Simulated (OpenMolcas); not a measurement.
# Rh⁴⁺ among point charges: CASSCF and CASPT2 levels and susceptibility, part 2 of 2

Aim: the splitting of the states of Rh⁴⁺ in the field of 6 point charges, its lowest levels with spin-orbit coupling and its magnetic susceptibility.

OpenMolcas 26.06; ANO-RCC-VDZP, DKH2, active space 5 electrons in 5 orbitals (4d), orbitals: per spin and parity. Surroundings: 6 point charges of -1.7 e arranged as a tetragonal octahedron (D4h), 2 Å from the ion, with the axial distance 1.800 Å.

### 7 CASPT2: IPEA 0.25, imaginary shift 0.1 (closed shells correlated: 4s 4p)

Input file a.inp:

```
>>> COPY JOB001 $Project.JobIph
&CASPT2
Multistate=1 1
Frozen=8 6
IPEA=0.25
Imaginary=0.1
MaxIter=60
WThr=0.0 0.3 0.05
PrWF=0.5
NoMix
>>> COPY JOB002 $Project.JobIph
&CASPT2
Multistate=24 1 2 3 4 5 6 7 8 9 10 11 12 13 14 15 16 17 18 19 20 21 22
23 24
NoMult
Frozen=8 6
IPEA=0.25
Imaginary=0.1
MaxIter=60
WThr=0.0 0.3 0.05
PrWF=0.5
NoMix
>>> COPY JOB003 $Project.JobIph
&CASPT2
Multistate=75 1 2 3 4 5 6 7 8 9 10 11 12 13 14 15 16 17 18 19 20 21 22
23 24 25 26 27 28 29 30 31 32 33 34 35 36 37 38 39 40 41 42 43 44 45 46
47 48 49 50 51 52 53 54 55 56 57 58 59 60 61 62 63 64 65 66 67 68 69 70
71 72 73 74 75
NoMult
Frozen=8 6
IPEA=0.25
Imaginary=0.1
MaxIter=60
WThr=0.0 0.3 0.05
PrWF=0.5
NoMix
```

Standard output:

```text
Orbital specifications:
      -----------------------

      Symmetry species                           1   2
                                                ag  au
      Frozen orbitals                            8   6
      Inactive orbitals                          1   3
      Active orbitals                            5   0
      Secondary orbitals                         7  13
      Deleted orbitals                           0   0
      Number of basis functions                 21  22
Type of calculation                        SS-CASPT2
      Fock operator                              state-specific
      IPEA shift                                 0.25
      Real shift                                 0.00
      Imaginary shift                            0.10
      The input orbitals will be transformed to quasi-canonical
Reference energy:       -4788.1644009240
      E2 (Non-variational):      -0.2357297654
      Shift correction:          -0.0000985722
      E2 (Variational):          -0.2358283376
      Total energy:           -4788.4002292615
      Residual norm:              0.0000003181
      Reference weight:           0.95534
      Contributions to the CASPT2 correlation energy
      Active & Virtual Only:         -0.0511796413
      One Inactive Excited:          -0.1200985423
      Two Inactive Excited:          -0.0644515818
::    CASPT2 Root  1     Total energy:  -4788.40022926
Orbital specifications:
      -----------------------

      Symmetry species                           1   2
                                                ag  au
      Frozen orbitals                            8   6
      Inactive orbitals                          1   3
      Active orbitals                            5   0
      Secondary orbitals                         7  13
      Deleted orbitals                           0   0
      Number of basis functions                 21  22
Type of calculation                        SS-CASPT2
      Fock operator                              state-specific
      IPEA shift                                 0.25
      Real shift                                 0.00
      Imaginary shift                            0.10
      The input orbitals will be transformed to quasi-canonical
Reference energy:       -4788.0520675868
      E2 (Non-variational):      -0.2438713524
      Shift correction:          -0.0001050805
      E2 (Variational):          -0.2439764330
      Total energy:           -4788.2960440197
      Residual norm:              0.0000001855
      Reference weight:           0.95407
      Contributions to the CASPT2 correlation energy
      Active & Virtual Only:         -0.0549413137
      One Inactive Excited:          -0.1208817464
      Two Inactive Excited:          -0.0680482923
Reference energy:       -4788.0520675868
      E2 (Non-variational):      -0.2438713366
      Shift correction:          -0.0001050804
      E2 (Variational):          -0.2439764170
      Total energy:           -4788.2960440037
      Residual norm:              0.0000001855
      Reference weight:           0.95407
      Contributions to the CASPT2 correlation energy
      Active & Virtual Only:         -0.0549412934
      One Inactive Excited:          -0.1208817444
      Two Inactive Excited:          -0.0680482988
::    CASPT2 Root  1     Total energy:  -4788.29604402
::    CASPT2 Root  2     Total energy:  -4788.29604400
::    CASPT2 Root  3     Total energy:  -4788.29106159
::    CASPT2 Root  4     Total energy:  -4788.28779297
::    CASPT2 Root  5     Total energy:  -4788.27596466
::    CASPT2 Root  6     Total energy:  -4788.27596467
::    CASPT2 Root  7     Total energy:  -4788.27567516
::    CASPT2 Root  8     Total energy:  -4788.27199766
::    CASPT2 Root  9     Total energy:  -4788.27115118
::    CASPT2 Root 10     Total energy:  -4788.26039552
::    CASPT2 Root 11     Total energy:  -4788.25457692
::    CASPT2 Root 12     Total energy:  -4788.25457691
::    CASPT2 Root 13     Total energy:  -4788.25281152
::    CASPT2 Root 14     Total energy:  -4788.24617906
::    CASPT2 Root 15     Total energy:  -4788.23521181
::    CASPT2 Root 16     Total energy:  -4788.22962239
::    CASPT2 Root 17     Total energy:  -4788.22962240
::    CASPT2 Root 18     Total energy:  -4788.19137041
::    CASPT2 Root 19     Total energy:  -4788.18979183
::    CASPT2 Root 20     Total energy:  -4788.18979183
::    CASPT2 Root 21     Total energy:  -4788.17824913
::    CASPT2 Root 22     Total energy:  -4788.17824914
::    CASPT2 Root 23     Total energy:  -4788.17615450
::    CASPT2 Root 24     Total energy:  -4788.15348646
Orbital specifications:
      -----------------------

      Symmetry species                           1   2
                                                ag  au
      Frozen orbitals                            8   6
      Inactive orbitals                          1   3
      Active orbitals                            5   0
      Secondary orbitals                         7  13
      Deleted orbitals                           0   0
      Number of basis functions                 21  22
Type of calculation                        SS-CASPT2
      Fock operator                              state-specific
      IPEA shift                                 0.25
      Real shift                                 0.00
      Imaginary shift                            0.10
      The input orbitals will be transformed to quasi-canonical
Reference energy:       -4788.0052572133
      E2 (Non-variational):      -0.2446486395
      Shift correction:          -0.0001017954
      E2 (Variational):          -0.2447504349
      Total energy:           -4788.2500076482
      Residual norm:              0.0000004232
      Reference weight:           0.95441
      Contributions to the CASPT2 correlation energy
      Active & Virtual Only:         -0.0537261305
      One Inactive Excited:          -0.1241607952
      Two Inactive Excited:          -0.0667617138
Reference energy:       -4788.0052572133
      E2 (Non-variational):      -0.2446486438
      Shift correction:          -0.0001017954
      E2 (Variational):          -0.2447504392
      Total energy:           -4788.2500076525
      Residual norm:              0.0000004232
      Reference weight:           0.95441
      Contributions to the CASPT2 correlation energy
      Active & Virtual Only:         -0.0537261310
      One Inactive Excited:          -0.1241607990
      Two Inactive Excited:          -0.0667617138
::    CASPT2 Root  1     Total energy:  -4788.25000765
::    CASPT2 Root  2     Total energy:  -4788.25000765
::    CASPT2 Root  3     Total energy:  -4788.24381595
::    CASPT2 Root  4     Total energy:  -4788.23316217
::    CASPT2 Root  5     Total energy:  -4788.23316217
::    CASPT2 Root  6     Total energy:  -4788.23426353
::    CASPT2 Root  7     Total energy:  -4788.22791453
::    CASPT2 Root  8     Total energy:  -4788.22916983
::    CASPT2 Root  9     Total energy:  -4788.22916983
::    CASPT2 Root 10     Total energy:  -4788.22659710
::    CASPT2 Root 11     Total energy:  -4788.22349597
::    CASPT2 Root 12     Total energy:  -4788.21949592
::    CASPT2 Root 13     Total energy:  -4788.21315924
::    CASPT2 Root 14     Total energy:  -4788.21051001
::    CASPT2 Root 15     Total energy:  -4788.21051001
::    CASPT2 Root 16     Total energy:  -4788.21550563
::    CASPT2 Root 17     Total energy:  -4788.21019645
::    CASPT2 Root 18     Total energy:  -4788.20683133
::    CASPT2 Root 19     Total energy:  -4788.20660612
::    CASPT2 Root 20     Total energy:  -4788.20259464
::    CASPT2 Root 21     Total energy:  -4788.19674101
::    CASPT2 Root 22     Total energy:  -4788.19674101
::    CASPT2 Root 23     Total energy:  -4788.19196384
::    CASPT2 Root 24     Total energy:  -4788.19090662
::    CASPT2 Root 25     Total energy:  -4788.19090662
::    CASPT2 Root 26     Total energy:  -4788.18890949
::    CASPT2 Root 27     Total energy:  -4788.18179349
::    CASPT2 Root 28     Total energy:  -4788.17628171
::    CASPT2 Root 29     Total energy:  -4788.17688394
::    CASPT2 Root 30     Total energy:  -4788.17454540
```

Time for this run: 7.2 s (1 thread of Arm Neoverse V1, shared host).

SS-CASPT2: lowest energy less the reference's lowest, -0.2358 hartree; reference weights 0.945 to 0.955.

States without spin-orbit coupling:

| state | degeneracy | E (cm-1) | free-ion L (%) |
| --- | --- | --- | --- |
| 6A1 | 1 | 0 | S (100) |
| 4E | 2 | 22866 | G (65) |
| 4B2 | 1 | 23960 | G (71) |
| 4A2 | 1 | 24677 | G (71) |
| 4E | 2 | 27273 | G (96) |
| 4B1 | 1 | 27336 | G (96) |
| 4A1 | 1 | 28144 | G (100) |
| 4A1 | 1 | 28329 | G (100) |
| 4B2 | 1 | 30690 | D (72) |
| 4E | 2 | 31967 | D (76) |
| 4B1 | 1 | 32354 | D (92) |
| 2E | 2 | 32970 | I (48) |
| 4A1 | 1 | 33810 | D (100) |
| 2B2 | 1 | 34329 | I (55) |
| 4A2 | 1 | 36217 | P (71) |
| 2B1 | 1 | 36425 | I (72) |
| 2E | 2 | 36667 | I (69) |
| 4E | 2 | 37444 | P (59) |
| 2E | 2 | 37543 | I (72) |
| 2A2 | 1 | 37819 | I (78) |
| 2A1 | 1 | 38108 | I (70) |
| 2B2 | 1 | 38788 | I (78) |
| 2B1 | 1 | 39666 | I (86) |
| 2A2 | 1 | 40542 | F (52) |

With spin-orbit coupling:

```json
{"E (cm-1)": "0", "Degeneracy": "2", "Label": "E3/2", "2S+1": "6", "g": "0.09 0.09 9.98"}
{"E (cm-1)": "12", "Degeneracy": "2", "Label": "E3/2", "2S+1": "6", "g": "0.09 0.09 5.99"}
{"E (cm-1)": "18", "Degeneracy": "2", "Label": "E1/2", "2S+1": "6", "g": "2.00 5.99 5.99"}
{"E (cm-1)": "22190", "Degeneracy": "2", "Label": "E3/2", "2S+1": "4", "g": "1.27 1.27 6.78"}
{"E (cm-1)": "22210", "Degeneracy": "2", "Label": "E3/2", "2S+1": "4", "g": "1.82 1.82 3.33"}
{"E (cm-1)": "22800", "Degeneracy": "2", "Label": "E1/2", "2S+1": "4", "g": "0.20 1.07 1.07"}
{"E (cm-1)": "23430", "Degeneracy": "2", "Label": "E1/2", "2S+1": "4", "g": "1.02 1.02 3.98"}
{"E (cm-1)": "23730", "Degeneracy": "2", "Label": "E1/2", "2S+1": "4", "g": "0.08 0.08 7.06"}
{"E (cm-1)": "23750", "Degeneracy": "2", "Label": "E3/2", "2S+1": "4", "g": "1.54 1.54 1.63"}
{"E (cm-1)": "24450", "Degeneracy": "2", "Label": "E3/2", "2S+1": "4", "g": "0.65 0.65 3.88"}
{"E (cm-1)": "24640", "Degeneracy": "2", "Label": "E1/2", "2S+1": "4", "g": "1.58 3.84 3.84"}
{"E (cm-1)": "26920", "Degeneracy": "2", "Label": "E3/2", "2S+1": "4", "g": "1.25 2.02 2.02"}
{"E (cm-1)": "27260", "Degeneracy": "2", "Label": "E3/2", "2S+1": "4", "g": "0.75 2.73 2.73"}
{"E (cm-1)": "27320", "Degeneracy": "2", "Label": "E1/2", "2S+1": "4", "g": "1.81 1.81 8.82"}
{"E (cm-1)": "27370", "Degeneracy": "2", "Label": "E1/2", "2S+1": "4", "g": "2.29 2.29 5.48"}
{"E (cm-1)": "27410", "Degeneracy": "2", "Label": "E3/2", "2S+1": "4", "g": "3.05 3.47 3.47"}
{"E (cm-1)": "27440", "Degeneracy": "2", "Label": "E1/2", "2S+1": "4", "g": "0.41 0.41 3.58"}
{"E (cm-1)": "27960", "Degeneracy": "2", "Label": "E3/2", "2S+1": "4", "g": "0.11 0.11 6.34"}
{"E (cm-1)": "28120", "Degeneracy": "2", "Label": "E1/2", "2S+1": "4", "g": "1.95 3.60 3.60"}
{"E (cm-1)": "28330", "Degeneracy": "2", "Label": "E1/2", "2S+1": "4", "g": "2.00 4.09 4.09"}
{"E (cm-1)": "28340", "Degeneracy": "2", "Label": "E3/2", "2S+1": "4", "g": "0.07 0.07 5.55"}
{"E (cm-1)": "29970", "Degeneracy": "2", "Label": "E3/2", "2S+1": "4", "g": "3.17 3.17 3.72"}
{"E (cm-1)": "30660", "Degeneracy": "2", "Label": "E1/2", "2S+1": "4", "g": "0.12 0.12 6.70"}
{"E (cm-1)": "30910", "Degeneracy": "2", "Label": "E3/2", "2S+1": "4", "g": "1.48 2.72 2.72"}
```

Powder χT (cm³ K/mol): 3.41 at 2 K, 3.80 at 5 K, 4.12 at 10 K, 4.29 at 20 K, 4.35 at 50 K, 4.36 at 100 K, 4.36 at 150 K, 4.36 at 200 K, 4.36 at 250 K, 4.36 at 300 K.

### 8 The methods side by side

A. CASSCF
B. SS-CASPT2, IPEA 0.25, imaginary shift 0.1 (closed shells correlated: 4s 4p)

```csv
method,ground state,first gap with spin-orbit (cm-1),χT at 300 K
A,6A1,8.5,4.36
B,6A1,11.6,4.36
```

### 9 Outcome

This closing draws on all 2 parts.

```
                 quantity                                                                        value
                   method  SS-CASPT2, IPEA 0.25, imaginary shift 0.1 (closed shells correlated: 4s 4p)
   spin-free ground state                                              6A1, 1-fold in its orbital part
             lowest level                                            2-fold E3/2, g = 0.09, 0.09, 9.98
               next level                                                                    11.6 cm⁻¹
              χT at 300 K                                                               4.36 cm³ K/mol
effective moment at 300 K                                                                      5.91 μB
```

Cost by method:

```
                                              method  time of its own steps  time with the reference
                                           A. CASSCF                   26 s                     26 s
B. SS-CASPT2, IPEA 0.25, imaginary shift 0.1, +4s 4p                  7.2 s                     33 s
```

Times are of one thread on a shared host.

**Reading.** The spin-free ground state (6A1) comes to 100 % from free-ion S terms and keeps the highest spin of the shell. χT at 300 K is 4.36, against 4.39 cm³ K/mol for the spin alone, as a half-filled shell (L = 0) has no orbital moment. An active space of the d shell alone favours high spin; real ions in strong fields can be low spin. The field of point charges can differ much from that of real complexes. With metal d orbitals alone active, the gaps between spin states are rough; where two lie within a few thousand cm-1, their order is open. Point charges carry no covalency, so the field is a model and not that of real ligands.
